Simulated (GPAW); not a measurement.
CrB2Mo, 4 atoms in the cell. The structure is orthorhombic, space group Amm2 (No. 38). The conventional cell has a = 3.010 Å, b = 3.062 Å, c = 8.232 Å, α = 90.00°, β = 90.00°, γ = 90.00°. Around Mo (site symmetry mm2) lie 7 B at 2.28 to 2.36 Å. Around Cr (site symmetry mm2) lie 7 B at 2.23 to 2.50 Å. B (site symmetry mm2) has 2 B at 1.81 Å as nearest neighbours. B (site symmetry mm2) has 2 B at 1.81 Å as nearest neighbours. The cell comes from a database or a generator and needn't be the stable form of this composition.

* Program: GPAW 26.7.0
* Task: band structure
* Functional: PBEsol
* Potentials or basis: PAW data sets generated in the run's folder for this functional
* Cutoff: 800 eV
* Basis: pw
* k mesh: 6 × 6 × 6
* Occupations: fermi-dirac, width 0.05 eV
* Spin: collinear spin, ferromagnetic start
* Starting moments: [1.0, 3.0, 0.0, 0.0] μB
* Maxiter: 150
* Band path: GXSRAZGYX1A1TY,ZT
* Band points: 100

Potentials or basis: PAW data sets generated in the run's folder for this functional, pw.

Command:

```bash
$ gpaw-setup -f PBEsol B Cr Mo
$ OMP_NUM_THREADS=1 python run.py
```

Hardware: 1 thread of Arm Neoverse V2 (shared host).

**Question.** Estimate the wall time of this run.

**Answer.** Run time: 5.8 min on 1 thread of Arm Neoverse V2, with other jobs on the host, peak memory 0.66 GiB. Counts: scf iterations 24, plane waves 1968, bands 28, k points 52.
